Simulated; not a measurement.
**TiFe: a trial structure relaxed**

Where does TiFe go from the start given, structure reported for this formula (Pm-3m, No. 221)?

Method: DFT PBE, scalar-relativistic, plane waves, PAW.

## 1. The system as given

The structure is cubic, space group Pm-3m (No. 221). Conventional cell: a = 2.976 Å, b = 2.976 Å, c = 2.976 Å, α = 90.00°, β = 90.00°, γ = 90.00°. Ti (site symmetry m-3m) is surrounded by 8 Fe at 2.58 Å. Fe (site symmetry m-3m) is surrounded by 8 Ti at 2.58 Å.

As a file:

```
Ti Fe
1.0
     2.97600    0.00000    0.00000
     0.00000    2.97600    0.00000
     0.00000    0.00000    2.97600
Ti Fe
1 1
Direct
  0.50000 0.50000 0.50000
  0.00000 0.00000 0.00000
```

## 2. A first look at the start

input.yaml reads:

```yaml
crystal:
  lattice:
    - [2.976, 0.0, 0.0]
    - [0.0, 2.976, 0.0]
    - [0.0, 0.0, 2.976]
  atoms:
    - { symbol: Ti, position: [0.5, 0.5, 0.5] }
    - { symbol: Fe, position: [0.0, 0.0, 0.0], spin: 4.0 }
basis:
  ecutwfc: 420
kpoints:
  mp_grid: { grid: [6, 6, 6] }
hamiltonian:
  xc: pbe
scf:
  occupations: { method: gaussian, width: 0.1 }
  lower_state_search: "off"
output:
  forces: true
  stress: true
  eigenvalues: true
  populations: true
magnetization:
  spin_polarized: true
```

Run with:

```sh
> dft run input.yaml --threads 1 --pin off --max-ram 2560MiB --backend cpu --events-out ev --progress --plain --runs-dir out
```

Output (excerpt; [...] marks lines left out):

```text
Warning: RAYON_NUM_THREADS=1 ignored (pool sized by the plan → 1); use --threads N
[...]
Pseudopotentials: kind: paw
Pseudopotential: Ti, paw, valence charge 12, recommended cutoff 420 eV (normal), Ti.paw
Pseudopotential: Fe, paw, valence charge 16, recommended cutoff 420 eV (normal), Fe.paw
Functional definition: PBE
[...]
Crystal: 2 atoms, lattice volume = 26.357 Å³
Basis set: ecut = 420 eV, 485 PW (Γ), exchange–correlation on 40×40×40 points (8 copies of the dense FFT grid, shifted against one another)
Bands: 20, of which v1, the nominal top of the filled ones, is band 14 counted from 1 (13 counted from 0)
Symmetry: 48 space group operations
Space group: Pm-3m (ITA 221), of the structure as read, at distance tolerance 3.0e-5 Å
Magnetic group: BNS 221.92 (UNI 1594), of the structure as read, at distance tolerance 3.0e-5 Å
k-points: 20 of 216
[...]
Starting moments: Σ|m| = 4 μB on 1 of 2 sites
[...]
SCF iter   1: F=—  HF=-6980.323331 eV  |F-HF|=—  |Δ(HF+E_count)|=         —  Δρ=1.45e-1 (↑1.31e-1 ↓1.45e-1)  dr2=2.86e0  dr2_m=4.18e0  M=1.202 μB ∫|m|=2.704 μB  β_m=0.30  ethr=3.10e-3  ⟨swp⟩=3.8  Hψ=2963  notcnv=0
[...]
spin-set hold released at iteration 5 (the charge has settled, or the pull on large starting moments outlasts its swing): the magnetisation degrees of freedom join the quasi-Newton model from the next iteration; the mixer history was flushed
[...]
SCF iter  23: F=-6980.972875 eV  HF=-6980.972875 eV  |F-HF|=2.18e-11  |Δ(HF+E_count)|=  1.88e-10  Δρ=1.46e-7 (↑1.46e-7 ↓1.24e-7)  dr2=2.32e-11  dr2_m=1.79e-13  M=0.038 μB ∫|m|=0.181 μB  ethr=5.34e-12  ⟨swp⟩=1.1  Hψ=1870  notcnv=0
[...]
SCF converged after 23 iterations
Magnetization: 0.0384 μB (14.0192 up, 13.9808 down)
Absolute magnetization: 0.1815 μB (∫|ρ↑−ρ↓|, with the PAW one-centre terms)
Spin contamination: 0.0029 ħ² per cell (⟨S²⟩ above its minimum at these occupations)
Per-site moments (μB) at R_I (Å): [(-0.045473510513456224, 1.0631327856857768), (0.10884619176620437, 1.0631327856857768)]
Free energy (F): -6980.972875 eV
[...]
E sigma→0 (E₀):  -6980.970360 eV
Entropy (-TS):   -0.005031 eV (-2.516 meV/atom)
Fermi energy:    16.995705 eV
[...]
--- Forces (eV/Å), atoms counted from 1 ---
  atom   1  Ti     0.00000000     0.00000000    -0.00000000
  atom   2  Fe    -0.00000000     0.00000000     0.00000000
[...]
--- Stress (GPa, compression-positive) ---
       -3.428564       0.000000       0.000000
        0.000000      -3.428564       0.000000
        0.000000       0.000000      -3.428564
  P = ⅓ Tr σ = -3.4286 GPa (-34.286 kbar)
--- Band table (eV; the first three rows and the last of 40) ---
  k-point 0 ↑: bands = ["-69.9390", "-39.8624", "-35.9919", "-35.9919", "-35.9919", "-15.9673", "-15.9673", "-15.9673", "9.6248", "13.3606", "13.3606", "15.9841", "15.9841", "15.9841", "18.2393", "18.2393", "20.1174", "20.1174", "20.1174", "26.4542"]
[...]
--- Löwdin populations: 2 sites ---
  site symbol       q [e]    m [muB]
     0     Ti     11.7317    -0.0650
     1     Fe     15.9270     0.1117
  spilling = 0.012187 (of n_electrons = 28.000000)
```

Run time: 3.3 s. Hardware: 1 thread of Intel Xeon Platinum 8375C at 2.90GHz (Ice Lake), shared host; peak memory 0.32 GiB.

By site:

| atom | moment in the atom's sphere (μB) | Löwdin electrons |
| --- | --- | --- |
| Ti1 | -0.05 | 11.73 |
| Fe2 | 0.11 | 15.93 |

The Löwdin counts miss 0.34 of the 28 electrons, which the atomic orbitals do not span, so they are no charges.

From the probe: pressure -3.4 GPa, largest force 0.00 eV/Å, gap on this mesh none (metal). The gap decides the next run's mesh: 18×18×18 points.

## 3. Full relaxation

input.yaml reads:

```yaml
crystal:
  lattice:
    - [2.976, 0.0, 0.0]
    - [0.0, 2.976, 0.0]
    - [0.0, 0.0, 2.976]
  atoms:
    - { symbol: Ti, position: [0.5, 0.5, 0.5] }
    - { symbol: Fe, position: [0.0, 0.0, 0.0], spin: 0.12 }
basis:
  ecutwfc: 420
kpoints:
  mp_grid: { grid: [18, 18, 18] }
hamiltonian:
  xc: pbe
scf:
  occupations: { method: gaussian, width: 0.1 }
output:
  forces: true
  stress: true
  eigenvalues: true
  populations: true
magnetization:
  spin_polarized: true
relax:
  adjacent_minimum: "off"
  f_tol: 0.01
  max_steps: 80
  cell: { stress_tol: 0.05 }
```

Run with:

```sh
> dft run input.yaml --threads 1 --pin off --max-ram 2560MiB --backend cpu --events-out ev --progress --plain --runs-dir out
```

Output:

```text
Warning: RAYON_NUM_THREADS=1 ignored (pool sized by the plan → 1); use --threads N
Engine: dft, x86_64-unknown-linux-gnu
[... 4 set-up lines as earlier in the session ...]
  parameter kappa = 0.804
  parameter beta = 0.06672455060314922
  exchange = pbe_x(kappa = kappa, mu = beta*pi^2/3)
  correlation = pbe_c(beta = beta)
Crystal: 2 atoms, lattice volume = 26.357 Å³
Basis set: ecut = 420 eV, 485 PW (Γ), exchange–correlation on 40×40×40 points (8 copies of the dense FFT grid, shifted against one another)
Bands: 19, of which v1, the nominal top of the filled ones, is band 14 counted from 1 (13 counted from 0)
[... 2 set-up lines as earlier in the session ...]
Magnetic group: BNS 221.92 (UNI 1594), of the structure as read, at distance tolerance 3.0e-5 Å
k-points: 220 of 5832
Non-local potential: Ti, projectors of the file, l = 0: 3, l = 1: 2, l = 2: 3, l = 3: 1
Non-local potential: Fe, projectors of the file, l = 0: 3, l = 1: 2, l = 2: 3, l = 3: 1
PAW form: soft (Blöchl's): semilocal exchange-correlation on the pseudo side does not see the compensation charge
PAW one-centre angular grid: Ti, 590 points (default); XC on 64 Gauss nodes
PAW one-centre angular grid: Fe, 590 points (default); XC on 64 Gauss nodes
Initial density: superposition of atomic densities (chi_scale 0.1, normalization cell)
Starting moments: Σ|m| = 0.12 μB on 1 of 2 sites
Initial wavefunctions: pseudopotential atomic-orbital guess
Functional: x = pbe(κ = 0.804, μ = 0.2195149727645171), c = pbe(β = 0.06672455060314922)
SCF iter   1: F=—  HF=-6981.116452 eV  |F-HF|=—  |Δ(HF+E_count)|=         —  Δρ=6.46e-2 (↑6.46e-2 ↓5.98e-2)  dr2=2.44e0  dr2_m=2.66e-3  M=0.016 μB ∫|m|=0.130 μB  β_m=0.30  ethr=3.10e-3  ⟨swp⟩=3.6  Hψ=31576  notcnv=0
Mixer restart at iter 1: flushing history
preconditioner: auto → none  [metal: Δε(μ)=0.003 eV  Ē_g=4.520 eV  σ=0.100 eV  W_gap=0.01  n_scr=6 (ndim 8)  ℏωp=25.1 eV  f_vac=0.000  D(μ)=0.39/eV (n_scr^D=0)  sad-step TF]
SCF iter   2: F=—  HF=-6980.225591 eV  |F-HF|=—  |Δ(HF+E_count)|=   8.91e-1  Δρ=3.08e-2 (↑3.08e-2 ↓2.93e-2)  dr2=7.08e-1  dr2_m=1.99e-3  M=0.002 μB ∫|m|=0.127 μB  β_m=0.36  ethr=3.10e-3  ⟨swp⟩=2.1  Hψ=16010  notcnv=0  defer=385
SCF iter   3: F=—  HF=-6980.593722 eV  |F-HF|=—  |Δ(HF+E_count)|=   3.68e-1  Δρ=1.45e-2 (↑1.45e-2 ↓1.38e-2)  dr2=6.60e-2  dr2_m=9.10e-4  M=0.004 μB ∫|m|=0.124 μB  β_m=0.38  ethr=2.53e-3  ⟨swp⟩=2.4  Hψ=14187  notcnv=0  defer=385
SCF iter   4: F=—  HF=-6980.740916 eV  |F-HF|=—  |Δ(HF+E_count)|=         —  Δρ=1.35e-2 (↑8.30e-3 ↓1.35e-2)  dr2=1.04e-1  dr2_m=2.97e-3  M=-0.000 μB ∫|m|=0.067 μB  β_m=0.38  ethr=2.36e-4  ⟨swp⟩=2.1  Hψ=13068  notcnv=0  defer=300
Mixer restart at iter 4: flushing history
SCF iter   5: F=—  HF=-6980.952129 eV  |F-HF|=—  |Δ(HF+E_count)|=   2.11e-1  Δρ=1.18e-2 (↑1.18e-2 ↓7.46e-3)  dr2=6.87e-2  dr2_m=1.46e-3  M=-0.001 μB ∫|m|=0.062 μB  β_m=0.32  ethr=2.36e-4  ⟨swp⟩=2.6  Hψ=16049  notcnv=0  defer=299
SCF iter   6: F=—  HF=-6980.903124 eV  |F-HF|=—  |Δ(HF+E_count)|=   4.90e-2  Δρ=7.82e-3 (↑4.28e-3 ↓7.82e-3)  dr2=3.75e-2  dr2_m=1.13e-3  M=-0.000 μB ∫|m|=0.059 μB  β_m=0.36  ethr=2.36e-4  ⟨swp⟩=2.5  Hψ=15159  notcnv=0  defer=285
SCF iter   7: F=—  HF=-6980.971145 eV  |F-HF|=—  |Δ(HF+E_count)|=   6.80e-2  Δρ=5.22e-3 (↑2.60e-3 ↓5.22e-3)  dr2=1.87e-2  dr2_m=4.88e-4  M=-0.000 μB ∫|m|=0.048 μB  β_m=0.62  ethr=1.34e-4  ⟨swp⟩=2.0  Hψ=12432  notcnv=0  defer=285
SCF iter   8: F=—  HF=-6980.999610 eV  |F-HF|=—  |Δ(HF+E_count)|=   2.85e-2  Δρ=2.41e-3 (↑1.10e-3 ↓2.41e-3)  dr2=2.82e-3  dr2_m=1.19e-4  M=-0.000 μB ∫|m|=0.031 μB  β_m=0.55  ethr=6.69e-5  ⟨swp⟩=2.0  Hψ=12937  notcnv=0  defer=285
SCF iter   9: F=—  HF=-6981.001711 eV  |F-HF|=—  |Δ(HF+E_count)|=   2.10e-3  Δρ=5.53e-4 (↑3.92e-4 ↓5.53e-4)  dr2=1.67e-5  dr2_m=5.04e-5  M=-0.000 μB ∫|m|=0.023 μB  β_m=0.77  ethr=1.01e-5  ⟨swp⟩=2.0  Hψ=12857  notcnv=0  defer=284
SCF iter  10: F=—  HF=-6981.001692 eV  |F-HF|=—  |Δ(HF+E_count)|=   1.88e-5  Δρ=8.67e-4 (↑8.67e-4 ↓3.08e-4)  dr2=3.80e-4  dr2_m=1.93e-5  M=-0.000 μB ∫|m|=0.014 μB  β_m=0.77  ethr=5.96e-8  ⟨swp⟩=2.3  Hψ=15238  notcnv=0  defer=282
SCF iter  11: F=—  HF=-6981.001703 eV  |F-HF|=—  |Δ(HF+E_count)|=   1.05e-5  Δρ=3.97e-4 (↑3.97e-4 ↓2.81e-4)  dr2=1.40e-4  dr2_m=8.37e-7  M=-0.000 μB ∫|m|=0.003 μB  β_m=0.89  ethr=5.96e-8  ⟨swp⟩=2.3  Hψ=12391  notcnv=0  defer=282
SCF iter  12: F=—  HF=-6981.001739 eV  |F-HF|=—  |Δ(HF+E_count)|=   3.63e-5  Δρ=2.99e-5 (↑3.39e-6 ↓2.99e-5)  dr2=3.19e-7  dr2_m=4.95e-8  M=-0.000 μB ∫|m|=0.001 μB  β_m=0.87  ethr=5.96e-8  ⟨swp⟩=2.0  Hψ=13811  notcnv=0  defer=282
SCF iter  13: F=—  HF=-6981.001739 eV  |F-HF|=—  |Δ(HF+E_count)|=   6.19e-9  Δρ=1.18e-5 (↑1.18e-5 ↓1.07e-5)  dr2=1.54e-7  dr2_m=1.11e-10  M=-0.000 μB ∫|m|=0.000 μB  β_m=0.83  ethr=1.14e-9  ⟨swp⟩=2.0  Hψ=10767  notcnv=0  defer=282
SCF iter  14: F=—  HF=-6981.001739 eV  |F-HF|=—  |Δ(HF+E_count)|=   2.22e-8  Δρ=3.49e-6 (↑3.49e-6 ↓3.48e-6)  dr2=1.49e-8  dr2_m=6.36e-12  M=0.000 μB ∫|m|=0.000 μB  β_m=0.80  ethr=5.51e-10  ⟨swp⟩=1.9  Hψ=9244  notcnv=0  defer=282
SCF iter  15: F=-6981.001739 eV  HF=-6981.001739 eV  |F-HF|=1.44e-9  |Δ(HF+E_count)|=   2.50e-9  Δρ=1.14e-6 (↑1.14e-6 ↓1.12e-6)  dr2=1.53e-9  dr2_m=6.05e-13  M=0.000 μB ∫|m|=0.000 μB  ethr=5.33e-11  ⟨swp⟩=5.0  Hψ=27793  notcnv=0
WARN: the starting moments were not kept: the SCF closed with an absolute magnetisation of 1.5e-6 μB, where they sum to 0.12 μB in size (1 site). That is at most 0.1 of that sum. Measured as dr2_m measures the in/out step, that magnetisation stands 1.3e-12 eV from none, at or under the dr2_threshold of 1.0e-7 eV: it is no larger than a step whose dr2_m would equal this threshold. The system may hold no moment; this SCF shows only that its start led to no more than that. To try another start: raise the starting moments (crystal.atoms[].spin, magnetization.per_species, magnetization.initial_magnetization, or on a non-collinear deck that types none of these the spinor_matrix: blocks that start its atoms; where the total moment is fixed, keep their sum and leave initial_magnetization as it is; typed ones take the place of any that the run laid by itself, positive ones on a crystal's lanthanoids without a Hubbard term where scf.initial_density.shell_occupations: [] is typed) or, if the notice of its spin-set hold's release reads "site moments contracting" or "site moments show no strong build", lengthen the hold (scf.mixing.spin_hold: { on: { confirm: 4 } }). Each may lead to a state that holds a moment. A second SCF, from the converged charge density, with the starting moments and any scf.initial_density.shell_occupations laid on it anew, would have followed, and was not run: the deck does not ask for one (magnetization.retry_lost_moments is false, the default). To let it run, set magnetization.retry_lost_moments: true and run the deck again, where that key's refused combinations let it; where memory then withholds it, that run's warning says so.
SCF 1 converged in 15 iterations: F = -6981.001739 eV  dr2 = 1.53e-9
relax step   1: F+E_penalty+E_count = -6981.00173900 eV  Δ(F+E_penalty+E_count) = +0.000e0 eV  max|allowed force component| = 1.242e-29 eV/Å  Δτ_max = 0.0000 Å  P = -4.045 GPa  Ω = 26.357 Å³  (15 SCF iters, dr2 threshold 1.00e-7 eV, accepted)
[... 19 lines left out ...]
relax step   2: F+E_penalty+E_count = -6981.00927736 eV  Δ(F+E_penalty+E_count) = -7.538e-3 eV  max|allowed force component| = 7.231e-31 eV/Å  Δτ_max = 0.0000 Å  P = +0.090 GPa  Ω = 25.772 Å³  energy of the carried Pulay correction = +1.777e-4 eV  (10 SCF iters, dr2 threshold 2.00e-7 eV, accepted)
[... 13 lines left out ...]
relax step   3: F+E_penalty+E_count = -6981.00927712 eV  Δ(F+E_penalty+E_count) = +2.435e-7 eV  max|allowed force component| = 2.136e-30 eV/Å  Δτ_max = 0.0000 Å  P = -0.002 GPa  Ω = 25.785 Å³  energy of the carried Pulay correction = +1.739e-4 eV  (8 SCF iters, dr2 threshold 2.03e-8 eV, accepted)
[... 14 lines left out ...]
relax step   4: F+E_penalty+E_count = -6981.00911533 eV  Δ(F+E_penalty+E_count) = +1.618e-4 eV  max|allowed force component| = 3.320e-30 eV/Å  Δτ_max = 0.0000 Å  P = -0.001 GPa  Ω = 25.785 Å³  stress off target by 5.71e-4 GPa  SCF on the basis re-selected at this cell (its energy is not comparable with the rows above)  (10 SCF iters)
basis re-selected at this cell: Δ(F+E_penalty+E_count) = +1.618e-4 eV, ΔP = +0.001 GPa vs the last step (what re-selecting the basis moved, of the pressure what is left beyond the Pulay correction that the steps carried, after the strain that the cell walked since its last selection, with what the two solves' SCF thresholds leave and, on support functions, any second-order correction that the steps lacked; it is no measure of the basis error at this ecutwfc). This SCF's stress stands 5.71e-4 GPa from its target on what of the cell is left free (relax.cell.stress_tol is 5.00e-2 GPa) and its largest allowed force component is 3.32e-30 eV/Å (relax.f_tol is 1.00e-2 eV/Å): within both
SCF converged after 10 iterations
Magnetization: -0.0000 μB (14.0000 up, 14.0000 down)
Absolute magnetization: 0.0000 μB (∫|ρ↑−ρ↓|, with the PAW one-centre terms)
Spin contamination: 0.0000 ħ² per cell (⟨S²⟩ above its minimum at these occupations)
Per-site moments (μB) at R_I (Å): [(-7.121613006337395e-10, 1.0553776612773977), (1.1012799566736834e-9, 1.0553776612773977)]
Free energy (F): -6981.009115 eV
Harris-Foulkes:  -6981.009115 eV  (|F-HF|=2.73e-12)
Internal energy: -6981.006801 eV  (E = F + TS)
E sigma→0 (E₀):  -6981.007958 eV
Entropy (-TS):   -0.002314 eV (-1.157 meV/atom)
Fermi energy:    17.441320 eV
--- Per-component energies (eV) ---
  E_band       = -341.945007
  E_kinetic    = 629.836195
  E_local      = -2923.066784  (includes V_loc(G=0)·N_el)
  E_nonlocal   = 220.946856
  E_hartree    = 1237.512058
  E_xc         = -217.699794
  E_vxc        = -276.904915  (∫ρ·V_xc dr)
  E_paw        = -2412.175781  (= ΣΔE_a)
  E_vpaw       = -467.781497  (= ΣTr[D̂ρ^β])
  E_aug_tail   = 0.001076  (compensation charges beyond the density's cutoff)
  E_ewald      = -3516.360629
  E_smearing   = -0.002314  (= −TS)
  E_closure    = 0.000000  (closes the sum)
  Σ components = -6981.009115   (vs F -6981.009115, Δ=0.00e0)
--- Forces (eV/Å), atoms counted from 1 ---
  atom   1  Ti    -0.00000000    -0.00000000     0.00000000
  atom   2  Fe    -0.00000000     0.00000000    -0.00000000
  max |Σ_I F_I| component: 5.98e-30 eV/Å
--- Stress (GPa, compression-positive) ---
       -0.000571       0.000000       0.000000
        0.000000      -0.000571      -0.000000
        0.000000      -0.000000      -0.000571
  P = ⅓ Tr σ = -0.0006 GPa (-0.006 kbar)
--- Band table (eV; the first three rows and the last of 440) ---
  k-point 0 ↑: bands = ["-69.4053", "-39.3793", "-35.4626", "-35.4626", "-35.4626", "-15.4804", "-15.4804", "-15.4804", "9.9829", "13.7295", "13.7295", "16.4551", "16.4551", "16.4551", "18.7578", "18.7578", "20.6557", "20.6557", "20.6557"]
  k-point 1 ↑: bands = ["-69.4052", "-39.3785", "-35.4635", "-35.4624", "-35.4624", "-15.4909", "-15.4797", "-15.4797", "10.0470", "13.7600", "13.7625", "16.4502", "16.4502", "16.4691", "18.7191", "18.7728", "20.5597", "20.5597", "20.6377"]
  k-point 2 ↑: bands = ["-69.4050", "-39.3763", "-35.4661", "-35.4620", "-35.4620", "-15.5213", "-15.4779", "-15.4779", "10.2367", "13.8509", "13.8566", "16.4369", "16.4369", "16.5101", "18.6043", "18.8138", "20.3010", "20.3010", "20.5854"]
  k-point 219 ↓: bands = ["-69.3959", "-39.2749", "-35.4972", "-35.4972", "-35.4972", "-15.7377", "-15.7377", "-15.7377", "15.3269", "15.3269", "15.3269", "15.5506", "15.5506", "15.5506", "17.5772", "17.5772", "20.9765", "20.9765", "25.8430"]
--- Relaxed structure (3 steps of the walk, 3 accepted, 1 SCFs on fresh bases) ---
  F+E_penalty+E_count = -6981.00911533 eV   max|allowed force component| = 3.320e-30 eV/Å   (the final SCF, on the basis selected at the relaxed cell)
  cell:  # Å, volume = 25.7846 Å³
    - [2.9542912816253244, 6.018531076210111e-35, -1.6049416203226965e-35]
    - [6.018531076210111e-35, 2.9542912816253244, 0.0]
    - [-1.6049416203226965e-35, 0.0, 2.9542912816253244]
  atoms:
    - { symbol: Ti, position: [0.5, 0.5, 0.5] }
    - { symbol: Fe, position: [-5.739718509491258e-39, -1.1495762193944927e-49, -3.8319207313149754e-50] }
--- Löwdin populations: 2 sites ---
  site symbol       q [e]    m [muB]
     0     Ti     11.7282    -0.0000
     1     Fe     15.9506     0.0000
  spilling = 0.011470 (of n_electrons = 28.000000)
```

Wall time 71 s (1 thread of Intel Xeon Platinum 8375C at 2.90GHz (Ice Lake), shared host); peak memory 0.55 GiB.

Step by step:

```
step  E - E(step 1) (eV/cell)  largest force component (eV/Å)  pressure (GPa)  volume (Å³)
   1                   0.0000                          0.0000           -4.04        26.36
   2                  -0.0075                          0.0000            0.09        25.77
   3                  -0.0075                          0.0000            0.00        25.78
   4                  -0.0074                          0.0000            0.00        25.78
```

Step 1 is the start. Step 4 repeats the geometry before it on a plane-wave basis chosen anew for that cell, so its energy need not be comparable with the rows above.

|  | before | after | change |
| --- | --- | --- | --- |
| a (Å) | 2.976 | 2.954 | -0.7 % |
| b (Å) | 2.976 | 2.954 | -0.7 % |
| c (Å) | 2.976 | 2.954 | -0.7 % |
| volume (Å³/atom) | 13.18 | 12.89 | -2.2 % |
| shortest distance (Å) | 2.577 | 2.558 | -0.7 % |
| space group (0.01 Å) | Pm-3m | Pm-3m | same |

The run keeps the 48 symmetry operations of the start, so it could not have lowered the symmetry.

Per atom:

| atom | Löwdin electrons |
| --- | --- |
| Ti1 | 11.73 |
| Fe2 | 15.95 |

The Löwdin counts miss 0.32 of the 28 electrons, which the atomic orbitals do not span, so they are no charges.

(Part 1 of 2 ends here.)
